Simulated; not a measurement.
Runs of the program on TiClO. The structure is orthorhombic, space group Pmmn (No. 59). Conventional cell: a = 3.380 Å, b = 3.790 Å, c = 8.030 Å, α = 90.00°, β = 90.00°, γ = 90.00°. Around Ti (site symmetry mm2) lie 2 O at 1.95 Å. Around Cl (site symmetry mm2) lie 2 Ti at 2.32 Å. O (site symmetry mm2) has 2 Ti at 1.95 Å as nearest neighbours.

| task | level | cutoff (eV) | smearing | points for each segment of the path | gap on the mesh (eV) | pressure (GPa) | largest force (eV/Å) |
| --- | --- | --- | --- | --- | --- | --- | --- |
| single point | PBE | 420 | gaussian 0.012 eV | - | none | 2.2 | 1.67 |
| band structure | r2SCAN | 500 | fermi-dirac 0.05 eV | 14 | none | 0.1 | 1.70 |
| single point | PBE | 420 | gaussian 0.011 eV | - | none | 2.2 | 1.67 |
| band structure | LDA | 420 | fermi-dirac 0.05 eV | 14 | none | -5.3 | (a) |
| single point | PBE | 420 | gaussian 0.013 eV | - | none | 2.2 | 1.67 |

Alike in all rows: potentials or basis built-in PAW; no spin polarisation; cell as given; k mesh 8 × 7 × 4.

Question: Estimate the missing entries.

Answer: (a) 1.93.

Caveats: the cell's inner coordinates are idealised or old, which leaves forces on the atoms; semilocal functionals often make such compounds metallic where correlation or magnetic order opens a gap, which also shifts bond lengths; this functional lacks dispersion, which binds the layers, so the pressure and a relaxed spacing across them are unreliable (some runs); the PAW data sets come from PBE, with cores solved anew for the run's functional, which leaves a small shift of forces and pressure (some runs).

A gap of «none» marks a metal or a gap under the smearing width.

Wall times with 6 atoms in the input: PBE single point (3 runs), 10 to 14 s each; LDA band structure, 26 s; r2SCAN band structure, 51 s. They ran on 2 threads of Intel Xeon at 2.5 GHz (Skylake/Cascade Lake). Launch command: `dft run input.yaml --threads 2 --pin off --max-ram 5632MiB --backend cpu --events-out ev --progress --plain --runs-dir out`. Each time covers all that its run computed. The hosts were shared, so the times are rough. The program was a development build.
